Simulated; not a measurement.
# BaCu5AgP2: one candidate structure

Aim: relax BaCu5AgP2 from this start, structure listed in a database for this formula (P4/mmm, No. 123), and see where it ends.

Computed with an electronic-structure code (DFT r2SCAN, scalar-relativistic, plane waves, PAW, unless a step's input says otherwise).

## Step 1: The system as given

It takes space group P4/mmm (No. 123, tetragonal). Conventional cell: a = 4.112 Å, b = 4.112 Å, c = 9.207 Å, α = 90.00°, β = 90.00°, γ = 90.00°. Around Ba (site symmetry 4/mmm) lie 8 P at 3.45 Å and 8 Cu at 3.53 Å. Around Cu (site symmetry 2mm) lie 2 P at 2.29 Å. Around Cu (site symmetry 4/mmm) lie 8 Cu at 2.69 Å and 2 P at 2.75 Å and 4 Ag at 2.91 Å. Ag (site symmetry 4/mmm) is surrounded by 12 Cu at 2.69 to 2.91 Å. P (site symmetry 4mm) is surrounded by 5 Cu at 2.29 to 2.75 Å.

Structure file:

```
CELL_PARAMETERS angstrom
4.11177 0.00000 0.00000
0.00000 4.11177 0.00000
0.00000 0.00000 9.20693
ATOMIC_POSITIONS crystal
Ba 0.50000 0.50000 0.50000
Cu 0.00000 0.50000 0.18845
Cu 0.00000 0.50000 0.81155
Cu 0.50000 0.00000 0.18845
Cu 0.50000 0.00000 0.81155
Cu 0.00000 0.00000 0.00000
Ag 0.50000 0.50000 0.00000
P 0.00000 0.00000 0.29839
P 0.00000 0.00000 0.70161
```

## Step 2: A first look at the start

input.yaml

```yaml
crystal:
  lattice:
    - [4.111769, 0.0, 0.0]
    - [0.0, 4.111769, 0.0]
    - [0.0, 0.0, 9.206927]
  atoms:
    - { symbol: Ba, position: [0.5, 0.5, 0.5] }
    - { symbol: Cu, position: [0.0, 0.5, 0.188447] }
    - { symbol: Cu, position: [0.0, 0.5, 0.811553] }
    - { symbol: Cu, position: [0.5, 0.0, 0.188447] }
    - { symbol: Cu, position: [0.5, 0.0, 0.811553] }
    - { symbol: Cu, position: [0.0, 0.0, 0.0] }
    - { symbol: Ag, position: [0.5, 0.5, 0.0] }
    - { symbol: P, position: [0.0, 0.0, 0.298392] }
    - { symbol: P, position: [0.0, 0.0, 0.701608] }
basis:
  ecutwfc: 500
kpoints:
  mp_grid: { grid: [4, 4, 2] }
hamiltonian:
  xc: r2scan
scf:
  occupations: { method: gaussian, width: 0.1 }
  lower_state_search: "off"
output:
  forces: true
  stress: true
  eigenvalues: true
```

On the command line:

```bash
$ dft run input.yaml --threads 1 --pin off --max-ram 2560MiB --backend cpu --events-out ev --progress --plain --runs-dir out
```

The log of the run, cut to the lines that bear on the results:

```text
Warning: RAYON_NUM_THREADS=1 ignored (pool sized by the plan → 1); use --threads N
[...]
Pseudopotentials: kind: paw
Pseudopotential: Ba, paw, valence charge 10, recommended cutoff 500 eV (meta_gga), Ba.paw
Pseudopotential: Cu, paw, valence charge 19, recommended cutoff 500 eV (meta_gga), Cu.paw
Pseudopotential: Ag, paw, valence charge 19, recommended cutoff 500 eV (meta_gga), Ag.paw
Pseudopotential: P, paw, valence charge 5, recommended cutoff 500 eV (meta_gga), P.paw
Functional definition: r2SCAN
[...]
Crystal: 9 atoms, lattice volume = 155.658 Å³
Basis set: ecut = 500 eV, 4009 PW (Γ), exchange–correlation on 120×120×288 points (64 copies of the dense FFT grid, shifted against one another)
Bands: 81, of which v1, the nominal top of the filled ones, is band 67 counted from 1 (66 counted from 0)
Symmetry: 16 space group operations
Space group: P4/mmm (ITA 123), of the structure as read, at distance tolerance 5.4e-5 Å
k-points: 12 of 32
[...]
SCF iter   1: F=-48244.933557 eV  HF=-48246.327535 eV  |F-HF|=1.39e0  |Δ(HF+E_count)|=         —  Δρ=3.41e-2  dr2=1.57e0  dr2_τ=1.75e-2  ethr=1.77e-3  ⟨swp⟩=7.0  Hψ=4121  notcnv=0  defer=21
[...]
SCF iter  11: F=-48246.168507 eV  HF=-48246.168507 eV  |F-HF|=7.15e-8  |Δ(HF+E_count)|=   6.64e-8  Δρ=8.69e-6  dr2=9.51e-8  dr2_τ=2.97e-10  ethr=7.46e-11  ⟨swp⟩=12.2  Hψ=4985  notcnv=0
[...]
SCF converged after 11 iterations
Free energy (F): -48246.168507 eV
[...]
E sigma→0 (E₀):  -48246.166743 eV
Entropy (-TS):   -0.003527 eV (-0.392 meV/atom)
Fermi energy:    12.644932 eV
[...]
--- Forces (eV/Å), atoms counted from 1 ---
  atom   1  Ba    -0.00000000    -0.00000000     0.00000000
  atom   2  Cu    -0.00000000     0.00000000    -0.16258172
  atom   3  Cu     0.00000000     0.00000000     0.16258172
  atom   4  Cu    -0.00000000     0.00000000    -0.16258172
  atom   5  Cu     0.00000000     0.00000000     0.16258172
  atom   6  Cu     0.00000000     0.00000000     0.00000000
  atom   7  Ag    -0.00000000    -0.00000000    -0.00000000
  atom   8  P     -0.00000000     0.00000000    -0.28528296
[...]
--- Stress (GPa, compression-positive) ---
       -3.700395       0.000000       0.000000
        0.000000      -3.700395       0.000000
        0.000000       0.000000      -4.019993
  P = ⅓ Tr σ = -3.8069 GPa (-38.069 kbar)
--- Band table (eV; the first three rows and the last of 12) ---
[...]
```

Run time: 56 s. Hardware: 1 thread of Intel Xeon at 2.50GHz (Skylake/Cascade Lake), shared host; peak memory 0.8 GiB.

The probe gives pressure -3.8 GPa, largest force 0.29 eV/Å, gap on this mesh none (metal). The gap decides the next run's mesh: 10×10×4 points.

## Step 3: Full relaxation

Edit input.yaml of step 2 so:

```diff
@@ -18,3 +18,3 @@
 kpoints:
-  mp_grid: { grid: [4, 4, 2] }
+  mp_grid: { grid: [10, 10, 4] }
 hamiltonian:
@@ -23,3 +23,2 @@
   occupations: { method: gaussian, width: 0.1 }
-  lower_state_search: "off"
 output:
@@ -28 +27,6 @@
   eigenvalues: true
+relax:
+  adjacent_minimum: "off"
+  f_tol: 0.01
+  max_steps: 80
+  cell: { stress_tol: 0.05 }
```

On the command line:

```bash
$ dft run input.yaml --threads 1 --pin off --max-ram 2560MiB --backend cpu --events-out ev --progress --plain --runs-dir out
```

The log of the run:

```text
Warning: RAYON_NUM_THREADS=1 ignored (pool sized by the plan → 1); use --threads N
Engine: dft, x86_64-unknown-linux-gnu
[... 6 set-up lines as earlier in the session ...]
  parameter k0 = 0.174
  parameter k1 = 0.065
  parameter a1 = 4.9479
  exchange = r2scan_x(k0 = k0, k1 = k1, a1 = a1)
  correlation = r2scan_c
Crystal: 9 atoms, lattice volume = 155.658 Å³
Basis set: ecut = 500 eV, 4009 PW (Γ), exchange–correlation on 120×120×288 points (64 copies of the dense FFT grid, shifted against one another)
Bands: 81, of which v1, the nominal top of the filled ones, is band 67 counted from 1 (66 counted from 0)
[... 2 set-up lines as earlier in the session ...]
k-points: 63 of 400
Non-local potential: Ba, projectors of the file, l = 0: 3, l = 1: 2, l = 2: 2, l = 3: 2
Non-local potential: Cu, projectors of the file, l = 0: 3, l = 1: 2, l = 2: 3, l = 3: 1
Non-local potential: Ag, projectors of the file, l = 0: 3, l = 1: 2, l = 2: 2, l = 3: 1
Non-local potential: P, projectors of the file, l = 0: 2, l = 1: 2, l = 2: 2
PAW form: soft (Blöchl's): semilocal exchange-correlation on the pseudo side does not see the compensation charge
PAW frozen core: Ba, regenerated for the run's functional (the file was generated under x = pbe(κ = 0.804, μ = 0.2195149727645171), c = pbe(β = 0.06672455060314922))
PAW frozen core: Cu, regenerated for the run's functional (the file was generated under x = pbe(κ = 0.804, μ = 0.2195149727645171), c = pbe(β = 0.06672455060314922))
PAW frozen core: Ag, regenerated for the run's functional (the file was generated under x = pbe(κ = 0.804, μ = 0.2195149727645171), c = pbe(β = 0.06672455060314922))
PAW frozen core: P, regenerated for the run's functional (the file was generated under x = pbe(κ = 0.804, μ = 0.2195149727645171), c = pbe(β = 0.06672455060314922))
PAW one-centre angular grid: Ba, 302 points (default); XC on 160 Gauss nodes
PAW one-centre angular grid: Cu, 590 points (default); XC on 160 Gauss nodes
PAW one-centre angular grid: Ag, 590 points (default); XC on 160 Gauss nodes
PAW one-centre angular grid: P, 302 points (default); XC on 160 Gauss nodes
Initial density: superposition of atomic densities (neutral atoms: chi_scale 0, normalization atom), corrected by the library's trained network
Initial wavefunctions: pseudopotential atomic-orbital guess
Functional: x = r2scan, c = r2scan; τ floored in thin density (d = 2e-4 eV/Å³)
SCF iter   1: F=—  HF=-48246.238206 eV  |F-HF|=—  |Δ(HF+E_count)|=         —  Δρ=3.44e-2  dr2=1.67e0  dr2_τ=1.70e-2  ethr=1.77e-3  ⟨swp⟩=7.0  Hψ=21432  notcnv=0  defer=136
preconditioner: auto → Kerker (q_TF=auto, 2.661 Å⁻¹)  [metal: Δε(μ)=0.035 eV  Ē_g=9.045 eV  σ=0.100 eV  W_gap=0.19  n_scr=54 (ndim 8)  ℏωp=27.3 eV  f_vac=0.009  D(μ)=1.80/eV (n_scr^D=4)]
SCF iter   2: F=—  HF=-48246.232563 eV  |F-HF|=—  |Δ(HF+E_count)|=   5.64e-3  Δρ=1.94e-2  dr2=3.45e-1  dr2_τ=9.13e-3  ethr=1.24e-3  ⟨swp⟩=2.2  Hψ=8233  notcnv=0  defer=432
SCF iter   3: F=—  HF=-48246.112295 eV  |F-HF|=—  |Δ(HF+E_count)|=   1.20e-1  Δρ=8.20e-3  dr2=2.36e-1  dr2_τ=5.92e-4  ethr=2.57e-4  ⟨swp⟩=2.1  Hψ=8628  notcnv=0  defer=432
SCF iter   4: F=—  HF=-48246.083955 eV  |F-HF|=—  |Δ(HF+E_count)|=   2.83e-2  Δρ=2.27e-3  dr2=5.23e-2  dr2_τ=1.21e-4  ethr=1.76e-4  ⟨swp⟩=1.3  Hψ=5953  notcnv=0  defer=428
SCF iter   5: F=—  HF=-48246.086382 eV  |F-HF|=—  |Δ(HF+E_count)|=   2.43e-3  Δρ=5.55e-3  dr2=5.00e-2  dr2_τ=2.16e-4  ethr=3.90e-5  ⟨swp⟩=2.0  Hψ=7983  notcnv=0  defer=428
SCF iter   6: F=—  HF=-48246.078923 eV  |F-HF|=—  |Δ(HF+E_count)|=   7.46e-3  Δρ=1.33e-3  dr2=8.06e-3  dr2_τ=8.77e-5  ethr=3.73e-5  ⟨swp⟩=2.0  Hψ=6715  notcnv=0  defer=428
SCF iter   7: F=—  HF=-48246.077637 eV  |F-HF|=—  |Δ(HF+E_count)|=   1.29e-3  Δρ=6.92e-4  dr2=1.67e-3  dr2_τ=1.61e-5  ethr=6.01e-6  ⟨swp⟩=1.8  Hψ=7031  notcnv=0  defer=424
SCF iter   8: F=—  HF=-48246.078038 eV  |F-HF|=—  |Δ(HF+E_count)|=   4.00e-4  Δρ=1.71e-4  dr2=9.36e-5  dr2_τ=1.21e-6  ethr=1.24e-6  ⟨swp⟩=2.0  Hψ=8538  notcnv=0  defer=424
SCF iter   9: F=—  HF=-48246.078035 eV  |F-HF|=—  |Δ(HF+E_count)|=   2.97e-6  Δρ=6.94e-5  dr2=1.02e-5  dr2_τ=1.61e-7  ethr=6.99e-8  ⟨swp⟩=2.0  Hψ=7890  notcnv=0  defer=424
SCF iter  10: F=—  HF=-48246.078036 eV  |F-HF|=—  |Δ(HF+E_count)|=   1.64e-6  Δρ=2.92e-5  dr2=1.58e-6  dr2_τ=6.86e-8  ethr=7.63e-9  ⟨swp⟩=2.0  Hψ=7600  notcnv=0  defer=424
SCF iter  11: F=—  HF=-48246.078037 eV  |F-HF|=—  |Δ(HF+E_count)|=   5.01e-7  Δρ=4.18e-5  dr2=1.83e-6  dr2_τ=1.29e-8  ethr=1.18e-9  ⟨swp⟩=2.0  Hψ=8712  notcnv=0  defer=424
SCF iter  12: F=—  HF=-48246.078037 eV  |F-HF|=—  |Δ(HF+E_count)|=   1.76e-7  Δρ=2.81e-5  dr2=8.57e-7  dr2_τ=1.00e-8  ethr=1.18e-9  ⟨swp⟩=2.0  Hψ=8719  notcnv=0  defer=424
SCF iter  13: F=—  HF=-48246.078036 eV  |F-HF|=—  |Δ(HF+E_count)|=   9.07e-8  Δρ=1.34e-5  dr2=1.98e-7  dr2_τ=2.06e-9  ethr=6.40e-10  ⟨swp⟩=2.2  Hψ=6249  notcnv=0  defer=424
SCF iter  14: F=—  HF=-48246.078036 eV  |F-HF|=—  |Δ(HF+E_count)|=   7.09e-9  Δρ=1.00e-5  dr2=1.09e-7  dr2_τ=6.71e-10  ethr=7.46e-11  ⟨swp⟩=14.4  Hψ=30858  notcnv=0
SCF iter  15: F=-48246.078036 eV  HF=-48246.078036 eV  |F-HF|=6.90e-9  |Δ(HF+E_count)|=   1.56e-8  Δρ=2.71e-6  dr2=9.66e-9  dr2_τ=1.04e-10  ethr=7.46e-11  ⟨swp⟩=4.0  Hψ=17547  notcnv=0
SCF 1 converged in 15 iterations: F = -48246.078036 eV  dr2 = 9.66e-9
relax step   1: F+E_penalty+E_count = -48246.07803646 eV  Δ(F+E_penalty+E_count) = +0.000e0 eV  max|allowed force component| = 4.203e-1 eV/Å  Δτ_max = 0.0000 Å  P = -3.669 GPa  Ω = 155.658 Å³  (15 SCF iters, dr2 threshold 1.00e-7 eV, accepted)
[... from here on, the SCF cycles and remarks between the steps are left out ...]
relax step   2: F+E_penalty+E_count = -48246.18392232 eV  Δ(F+E_penalty+E_count) = -1.059e-1 eV  max|allowed force component| = 2.596e-1 eV/Å  Δτ_max = 0.0336 Å  P = -0.838 GPa  Ω = 151.156 Å³  energy of the carried Pulay correction = +1.853e-3 eV  (8 SCF iters, dr2 threshold 9.00e-7 eV, accepted)
relax step   3: F+E_penalty+E_count = -48246.21338640 eV  Δ(F+E_penalty+E_count) = -2.946e-2 eV  max|allowed force component| = 6.335e-2 eV/Å  Δτ_max = 0.0480 Å  P = +0.599 GPa  Ω = 149.984 Å³  energy of the carried Pulay correction = +2.344e-3 eV  (8 SCF iters, dr2 threshold 9.00e-7 eV, accepted)
relax step   4: F+E_penalty+E_count = -48246.21947244 eV  Δ(F+E_penalty+E_count) = -6.086e-3 eV  max|allowed force component| = 3.135e-2 eV/Å  Δτ_max = 0.0068 Å  P = +0.323 GPa  Ω = 150.408 Å³  energy of the carried Pulay correction = +2.166e-3 eV  (7 SCF iters, dr2 threshold 9.00e-7 eV, accepted)
relax step   5: F+E_penalty+E_count = -48246.22030045 eV  Δ(F+E_penalty+E_count) = -8.280e-4 eV  max|allowed force component| = 1.132e-2 eV/Å  Δτ_max = 0.0077 Å  P = -0.032 GPa  Ω = 151.057 Å³  energy of the carried Pulay correction = +1.894e-3 eV  (7 SCF iters, dr2 threshold 4.05e-7 eV, accepted)
relax step   6: F+E_penalty+E_count = -48246.22038288 eV  Δ(F+E_penalty+E_count) = -8.244e-5 eV  max|allowed force component| = 5.186e-4 eV/Å  Δτ_max = 0.0023 Å  P = -0.006 GPa  Ω = 150.962 Å³  energy of the carried Pulay correction = +1.934e-3 eV  (7 SCF iters, dr2 threshold 8.01e-9 eV, accepted)
relax step   7: F+E_penalty+E_count = -48246.21915317 eV  Δ(F+E_penalty+E_count) = +1.230e-3 eV  max|allowed force component| = 5.354e-4 eV/Å  Δτ_max = 0.0000 Å  P = -0.021 GPa  Ω = 150.962 Å³  stress off target by 3.82e-2 GPa  SCF on the basis re-selected at this cell (its energy is not comparable with the rows above)  (7 SCF iters)
basis re-selected at this cell: Δ(F+E_penalty+E_count) = +1.230e-3 eV, ΔP = -0.015 GPa vs the last step (what re-selecting the basis moved, of the pressure what is left beyond the Pulay correction that the steps carried, after the strain that the cell walked since its last selection, with what the two solves' SCF thresholds leave and, on support functions, any second-order correction that the steps lacked; it is no measure of the basis error at this ecutwfc). The dense FFT grid was sized anew with the basis: this SCF ran on 32×32×72 points, the steps before it on 30×30×72, so part of this shift can come from that change (see relax.cell in the input reference). This SCF's stress stands 3.82e-2 GPa from its target on what of the cell is left free (relax.cell.stress_tol is 5.00e-2 GPa) and its largest allowed force component is 5.35e-4 eV/Å (relax.f_tol is 1.00e-2 eV/Å): within both
SCF converged after 7 iterations
Free energy (F): -48246.219153 eV
Harris-Foulkes:  -48246.219153 eV  (|F-HF|=5.82e-11)
Internal energy: -48246.211492 eV  (E = F + TS)
E sigma→0 (E₀):  -48246.215323 eV
Entropy (-TS):   -0.007661 eV (-0.851 meV/atom)
Fermi energy:    13.070762 eV
--- Per-component energies (eV) ---
  E_band       = -2576.443797
  E_kinetic    = 2339.139904
  E_local      = -39870.477634  (includes V_loc(G=0)·N_el)
  E_nonlocal   = 2190.181304
  E_hartree    = 18402.457379
  E_xc         = -872.725484
  E_vxc        = -1165.722224  (∫ρ·V_xc dr)
  E_paw        = -18725.314414  (= ΣΔE_a)
  E_vpaw       = -2951.215024  (= ΣTr[D̂ρ^β])
  E_aug_tail   = 0.000764  (compensation charges beyond the density's cutoff)
  E_vtau       = 76.735004  (kinetic-family band-sum trace: ∫τ·v_τ [+ j·A + Jᵃ·Aᵃ] dr)
  E_ewald      = -11707.347191
  E_core_change = -2.126119  (= ΣΔE_core)
  E_smearing   = -0.007661  (= −TS)
  E_closure    = 0.000000  (closes the sum)
  Σ components = -48246.219153   (vs F -48246.219153, Δ=0.00e0)
--- Forces (eV/Å), atoms counted from 1 ---
  atom   1  Ba    -0.00000000     0.00000000     0.00000000
  atom   2  Cu    -0.00000000    -0.00000000     0.00020226
  atom   3  Cu     0.00000000     0.00000000    -0.00020226
  atom   4  Cu     0.00000000     0.00000000     0.00020226
  atom   5  Cu    -0.00000000    -0.00000000    -0.00020226
  atom   6  Cu     0.00000000     0.00000000     0.00000000
  atom   7  Ag     0.00000000     0.00000000     0.00000000
  atom   8  P     -0.00000000     0.00000000    -0.00053545
  atom   9  P      0.00000000    -0.00000000     0.00053545
  max |Σ_I F_I| component: 2.78e-17 eV/Å
--- Stress (GPa, compression-positive) ---
       -0.012006      -0.000000      -0.000000
       -0.000000      -0.012006       0.000000
       -0.000000       0.000000      -0.038236
  P = ⅓ Tr σ = -0.0207 GPa (-0.207 kbar)
--- Band table (eV; the first three rows and the last of 63) ---
  k-point 0: bands = ["-103.6334", "-103.6333", "-103.6322", "-103.6321", "-103.5115", "-81.7862", "-59.5499", "-59.5499", "-59.5483", "-59.5483", "-59.4412", "-59.4392", "-59.4375", "-59.4359", "-59.4020", "-59.4020", "-59.4018", "-59.4018", "-59.3816", "-59.3176", "-59.3176", "-44.4074", "-44.3909", "-44.3909", "-15.9226", "-1.1129", "-0.5793", "-0.5793", "0.5754", "1.4221", "5.8330", "7.0447", "7.4160", "7.5240", "7.5240", "7.5535", "7.6220", "8.5542", "8.5839", "8.5839", "8.6268", "8.6268", "9.0087", "9.1679", "9.5625", "9.5849", "9.5849", "9.7350", "9.9628", "9.9628", "10.1813", "10.2640", "10.2853", "10.3088", "10.5206", "10.5240", "10.5240", "10.6181", "10.6257", "10.6298", "10.6802", "10.8691", "10.8691", "11.3338", "12.5786", "12.5812", "12.5812", "13.4447", "15.2106", "15.4706", "15.9241", "16.6752", "16.6752", "17.4464", "17.7744", "18.1066", "18.1066", "18.1245", "18.2670", "19.3983", "20.4752"]
[... 3 lines left out ...]
--- Relaxed structure (6 steps of the walk, 6 accepted, 1 SCFs on fresh bases) ---
  F+E_penalty+E_count = -48246.21915317 eV   max|allowed force component| = 5.354e-4 eV/Å   (the final SCF, on the basis selected at the relaxed cell)
  cell:  # Å, volume = 150.9621 Å³
    - [4.135378019315468, 4.784411394387695e-34, 1.614742232585314e-33]
    - [1.5089297474607346e-33, 4.135378019315468, -5.3364588629708905e-34]
    - [3.0388151268418564e-33, -1.1949209011954709e-33, 8.827492590362745]
  atoms:
    - { symbol: Ba, position: [0.5, 0.5, 0.49999999999999994] }
    - { symbol: Cu, position: [7.765427134856699e-35, 0.5, 0.18173452960906722] }
    - { symbol: Cu, position: [9.676038919808868e-34, 0.5, 0.8182654703909328] }
    - { symbol: Cu, position: [0.5, -5.874854156457821e-34, 0.18173452960906722] }
    - { symbol: Cu, position: [0.5, -5.874854156457821e-34, 0.8182654703909328] }
    - { symbol: Cu, position: [9.36773663604346e-34, 7.159686264867173e-34, -1.0467501962723921e-19] }
    - { symbol: Ag, position: [0.5, 0.5, -1.0467501962723944e-19] }
    - { symbol: P, position: [-7.457504701348302e-35, 6.826687057023103e-35, 0.2895026225001525] }
    - { symbol: P, position: [2.181722128788289e-34, 6.826687057023104e-35, 0.7104973774998475] }
```

Wall time 22 min (1 thread of Intel Xeon at 2.50GHz (Skylake/Cascade Lake), shared host); peak memory 1.2 GiB.

The steps of the relaxation:

```csv
step,energy from step 1 (eV/cell),largest force component (eV/Å),pressure (GPa),volume (Å³)
1,0.0000,0.4203,-3.67,155.66
2,-0.1059,0.2596,-0.84,151.16
3,-0.1354,0.0634,0.60,149.98
4,-0.1414,0.0313,0.32,150.41
5,-0.1423,0.0113,-0.03,151.06
6,-0.1423,0.0005,-0.01,150.96
7,-0.1411,0.0005,-0.02,150.96
```

Step 1 is the start. Step 7 repeats the geometry before it on a plane-wave basis chosen anew for that cell, so its energy need not be comparable with the rows above.

|  | before | after | change |
| --- | --- | --- | --- |
| a (Å) | 4.112 | 4.135 | +0.6 % |
| b (Å) | 4.112 | 4.135 | +0.6 % |
| c (Å) | 9.207 | 8.827 | -4.1 % |
| volume (Å³/atom) | 17.30 | 16.77 | -3.0 % |
| shortest distance (Å) | 2.292 | 2.276 | -0.7 % |
| space group (0.01 Å) | P4/mmm | P4/mmm | same |

The run keeps the 16 symmetry operations of the start, so it could not have lowered the symmetry.

## Step 4: Variant: ecutrho_ratio 4, xc pbesol, lower_state_search light, ecutwfc left out

input.yaml

```yaml
crystal:
  lattice:
    - [4.1353780193, 0.0, 0.0]
    - [0.0, 4.1353780193, 0.0]
    - [0.0, 0.0, 8.8274925904]
  atoms:
    - { symbol: Ba, position: [0.5, 0.5, 0.5] }
    - { symbol: Cu, position: [0.0, 0.5, 0.1817345296] }
    - { symbol: Cu, position: [0.0, 0.5, 0.8182654704] }
    - { symbol: Cu, position: [0.5, 0.0, 0.1817345296] }
    - { symbol: Cu, position: [0.5, 0.0, 0.8182654704] }
    - { symbol: Cu, position: [0.0, 0.0, 0.0] }
    - { symbol: Ag, position: [0.5, 0.5, 0.0] }
    - { symbol: P, position: [0.0, 0.0, 0.2895026225] }
    - { symbol: P, position: [0.0, 0.0, 0.7104973775] }
basis:
  ecutrho_ratio: 4
kpoints:
  mp_grid: { grid: [10, 10, 4] }
hamiltonian:
  xc: pbesol
scf:
  occupations: { method: gaussian, width: 0.1 }
  lower_state_search: light
output:
  forces: true
  eigenvalues: true
  stress: true
```

On the command line:

```bash
$ dft run input.yaml --threads 1 --pin off --max-ram 2560MiB --backend cpu --events-out ev --progress --plain --runs-dir out
```

The log of the run, cut to the lines that bear on the results:

```text
Warning: RAYON_NUM_THREADS=1 ignored (pool sized by the plan → 1); use --threads N
[...]
[... 1 set-up line as earlier in the session ...]
Pseudopotential: Ba, paw, valence charge 10, recommended cutoff 420 eV (normal), Ba.paw
Pseudopotential: Cu, paw, valence charge 19, recommended cutoff 420 eV (normal), Cu.paw
Pseudopotential: Ag, paw, valence charge 19, recommended cutoff 420 eV (normal), Ag.paw
Pseudopotential: P, paw, valence charge 5, recommended cutoff 420 eV (normal), P.paw
Functional definition: PBEsol
[...]
Crystal: 9 atoms, lattice volume = 150.962 Å³
Basis set: ecut = 420 eV, 2925 PW (Γ), exchange–correlation on 60×60×120 points (8 copies of the dense FFT grid, shifted against one another)
Bands: 81, of which v1, the nominal top of the filled ones, is band 67 counted from 1 (66 counted from 0)
[... 1 set-up line as earlier in the session ...]
[...]
SCF converged after 9 iterations
Free energy (F): -47811.742989 eV
[...]
E sigma→0 (E₀):  -47811.738219 eV
Entropy (-TS):   -0.009539 eV (-1.060 meV/atom)
Fermi energy:    12.956262 eV
[...]
--- Forces (eV/Å), atoms counted from 1 ---
  atom   1  Ba     0.00000000     0.00000000     0.00000000
  atom   2  Cu     0.00000000     0.00000000     0.02673487
  atom   3  Cu     0.00000000     0.00000000    -0.02673487
  atom   4  Cu     0.00000000     0.00000000     0.02673487
  atom   5  Cu     0.00000000     0.00000000    -0.02673487
  atom   6  Cu     0.00000000     0.00000000     0.00000000
  atom   7  Ag     0.00000000     0.00000000     0.00000000
  atom   8  P      0.00000000     0.00000000     0.01304032
[...]
--- Stress (GPa, compression-positive) ---
       -2.436191       0.000000       0.000000
        0.000000      -2.436191       0.000000
        0.000000       0.000000      -2.693114
  P = ⅓ Tr σ = -2.5218 GPa (-25.218 kbar)
--- Band table (eV; the first three rows and the last of 63) ---
[...]
```

Wall time 1.8 min (1 thread of Intel Xeon at 2.50GHz (Skylake/Cascade Lake), shared host); peak memory 0.83 GiB.

```
    run     ending   energy change  pressure (GPa)  gap (eV)  force (eV/Å)  cycles     time
 step 3  converged               -             0.0      0.00          0.00       -   22 min
variant  converged  not comparable            -2.5      0.00          0.03       9  1.8 min
```

After a change of functional the difference of the totals has no physical meaning; the pressure goes from 0.0 to -2.5 GPa and the largest force goes from 0.00 to 0.03 eV/Å. 

## Step 5: Results

Formation energies count from the elements, computed with the same settings in runs not shown here.

| quantity | value |
| --- | --- |
| cell | a = 4.135 Å, b = 4.135 Å, c = 8.827 Å, α = 90.00°, β = 90.00°, γ = 90.00° |
| space group | P4/mmm (No. 123) |
| volume | 16.77 Å³/atom |
| gap on the mesh | none (metal) |
| formation energy from the elements | -0.366 eV/atom |

**Reading.** The space group stayed P4/mmm, and from the first guess the volume went from 17.30 to 16.77 Å³/atom. With -0.37 eV/atom it lies under the elements, which doesn't yet make it stable against other compounds of them.
